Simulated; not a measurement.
# H₅O₂PSi: a short trajectory

What does H₅O₂PSi do in its first 10 fs with a Langevin thermostat, with the temperature set to 500 K?

Method: PBE/def2-SVP with D3(BJ) dispersion; program: unnamed code, Gaussian basis.

### Step 1. The relaxed structure

An earlier PBE0-D4 in a triple-zeta def2 set relaxation fixed the geometry.

9 atoms, charge 0, spin multiplicity 1.

Atoms are counted from 1 here; the program's logs count them from 0.

Bond lengths: O1–Si2 1.637 Å, O1–H5 0.958 Å, Si2–O3 1.647 Å, Si2–H6 1.486 Å, Si2–H7 1.473 Å, O3–P4 1.646 Å, P4–H8 1.424 Å, P4–H9 1.424 Å. Angles: Si2–O1–H5 118.2°, O1–Si2–O3 112.6°, O1–Si2–H6 109.8°, O1–Si2–H7 106.9°, O3–Si2–H6 108.4°, O3–Si2–H7 105.8°, H6–Si2–H7 113.3°, Si2–O3–P4 125.8°, O3–P4–H8 98.7°, O3–P4–H9 98.7°, H8–P4–H9 92.2°.

### Step 2. Dynamics

in.yaml

```yaml
crystal:
  periodic: [false, false, false]
  atoms:
    - {symbol: O, position_ang: [-0.307899, 1.144280, -1.642907]}
    - {symbol: Si, position_ang: [0.817663, 0.561951, -0.606418]}
    - {symbol: O, position_ang: [0.302435, -0.778051, 0.201775]}
    - {symbol: P, position_ang: [-0.942202, -0.834855, 1.277569]}
    - {symbol: H, position_ang: [-0.998706, 1.706859, -1.290590]}
    - {symbol: H, position_ang: [1.170561, 1.605264, 0.391284]}
    - {symbol: H, position_ang: [1.964493, 0.123467, -1.421101]}
    - {symbol: H, position_ang: [-0.305873, -1.590906, 2.302551]}
    - {symbol: H, position_ang: [-1.611970, -1.984309, 0.770637]}
basis:
  gaussian: {orbitals: def2-SVP}
magnetization: {spin_polarized: true, initial_magnetization: 0}
hamiltonian: {xc: {name: PBE}, dispersion: d3bj}
md: {timestep: 0.5 fs, n_steps: 20, ensemble: nvt_langevin, temperature: 500, initial_velocities: maxwell_boltzmann, friction: 0.01, seed: 558}
```

The run is started by

```bash
dft run in.yaml --threads 2 --pin off --events-out ev --progress --plain --max-ram 4352MiB
```

What it wrote, shortened:

```text
Functional definition: PBE
  name "PBE"
  cite "Perdew, Burke & Ernzerhof, Phys. Rev. Lett. 77, 3865 (1996) doi:10.1103/PhysRevLett.77.3865"
  parent pbe
[...]
979 factors; their error is unknown
[...]
mean field -21322.10321637 eV, -783.5728405609 hartree, gradient 5.7e-5 eV, S^2 0.000000; 0 other end points of the search recorded, 0 dependent functions left out
[...]
reference -21322.10324928 eV, -783.5728417703 hartree; 25, 25 occupied and 64, 64 virtual orbitals, 979 factors
md step     0: t =     0.00 fs  T =   444.4 K  F+E_penalty+E_count = -21322.28439511 eV  E_kin = 0.517040 eV  (27 SCF iters)
[...]
md step     5: t =     2.50 fs  T =   424.9 K  F+E_penalty+E_count = -21322.20613013 eV  E_kin = 0.494354 eV  (29 SCF iters)
[...]
md step    10: t =     5.00 fs  T =   357.5 K  F+E_penalty+E_count = -21322.16576843 eV  E_kin = 0.415898 eV  (29 SCF iters)
[...]
md step    15: t =     7.50 fs  T =   257.2 K  F+E_penalty+E_count = -21322.02836564 eV  E_kin = 0.299222 eV  (30 SCF iters)
[...]
md step    19: t =     9.50 fs  T =   317.7 K  F+E_penalty+E_count = -21322.04755805 eV  E_kin = 0.369539 eV  (29 SCF iters)
[...]
md step    20: t =    10.00 fs  T =   305.0 K  F+E_penalty+E_count = -21322.03054200 eV  E_kin = 0.354839 eV  (29 SCF iters)
Total energy: -21322.03057517 eV, -783.5701710459 hartree
Atom 0 at    -0.316835     1.087837    -1.715042 Å, force    -0.397852    -0.068583    -0.159053 eV/Å
Atom 1 at     0.819780     0.589999    -0.579797 Å, force     0.271649     0.355097    -1.224796 eV/Å
Atom 2 at     0.344419    -0.818672     0.158710 Å, force    -0.744243    -0.228002     1.570794 eV/Å
Atom 3 at    -0.942081    -0.814144     1.307913 Å, force    -0.095428    -0.588077    -0.875679 eV/Å
Atom 4 at    -1.098798     1.622789    -1.433796 Å, force     0.824780    -0.397791    -0.057394 eV/Å
Atom 5 at     1.017978     1.874473     0.160206 Å, force     0.247601    -0.187969     0.689154 eV/Å
Atom 6 at     2.082660    -0.046019    -1.140272 Å, force    -0.301074     0.733385    -0.302844 eV/Å
Atom 7 at    -0.364725    -1.641849     2.348652 Å, force     0.082838    -0.047157    -0.161091 eV/Å
Atom 8 at    -1.636753    -1.956024     0.675514 Å, force     0.111730     0.429097     0.520909 eV/Å
Dipole moment:    -0.259661     0.117508     0.294542 e Å
```

It took 41 s on 2 threads of Arm Neoverse V2, shared host.

### Step 3. The trajectory

Step by step, with energies from the first frame:

| time (fs) | T (K) | potential (meV) | O1–H5 (Å) |
| --- | --- | --- | --- |
| 0.0 | 444 | 0.0 | 0.958 |
| 0.5 | 441 | -3.6 | 0.974 |
| 1.0 | 442 | 9.1 | 0.989 |
| 1.5 | 424 | 31.2 | 1.001 |
| 2.0 | 434 | 55.7 | 1.010 |
| 2.5 | 425 | 78.3 | 1.016 |
| 3.0 | 398 | 94.7 | 1.017 |
| 3.5 | 382 | 104.3 | 1.012 |
| 4.0 | 368 | 109.4 | 1.004 |
| 4.5 | 406 | 112.2 | 0.992 |
| 5.0 | 358 | 118.6 | 0.977 |
| 5.5 | 353 | 135.4 | 0.962 |
| 6.0 | 358 | 164.5 | 0.946 |
| 6.5 | 315 | 202.9 | 0.933 |
| 7.0 | 270 | 238.0 | 0.925 |
| 7.5 | 257 | 256.0 | 0.923 |
| 8.0 | 265 | 252.7 | 0.929 |
| 8.5 | 286 | 240.9 | 0.940 |
| 9.0 | 321 | 233.3 | 0.955 |
| 9.5 | 318 | 236.8 | 0.972 |
| 10.0 | 305 | 253.9 | 0.988 |

Positions (Å) and forces (eV/Å) at 10.0 fs:

```xyz
9

O    -0.317    1.088   -1.715   -0.398   -0.069   -0.159
Si    0.820    0.590   -0.580    0.272    0.355   -1.225
O     0.344   -0.819    0.159   -0.744   -0.228    1.571
P    -0.942   -0.814    1.308   -0.095   -0.588   -0.876
H    -1.099    1.623   -1.434    0.825   -0.398   -0.057
H     1.018    1.874    0.160    0.248   -0.188    0.689
H     2.083   -0.046   -1.140   -0.301    0.733   -0.303
H    -0.365   -1.642    2.349    0.083   -0.047   -0.161
H    -1.637   -1.956    0.676    0.112    0.429    0.521
```

### Step 4. What came out

| quantity | value |
| --- | --- |
| length | 20 steps of 0.5 fs |
| temperature, first and last frame | 444, 305 K |
| temperature, second half | mean 310 K, from 257 to 358 K |
| swing of the potential | 260 meV |
| range of O1–H5 | 0.923 to 1.017 Å |

**Reading.** From 444 K at the start the temperature swings between 257 and 444 K: with 9 atoms it has no steady value yet; starting near a minimum, about half of the kinetic energy flows into the potential. The first value differs from the one set because the log counts other degrees of freedom than the draw of velocities did. O1–H5 swings most, by 0.09 Å; no bond breaks. A run of 10 fs gives no averages.
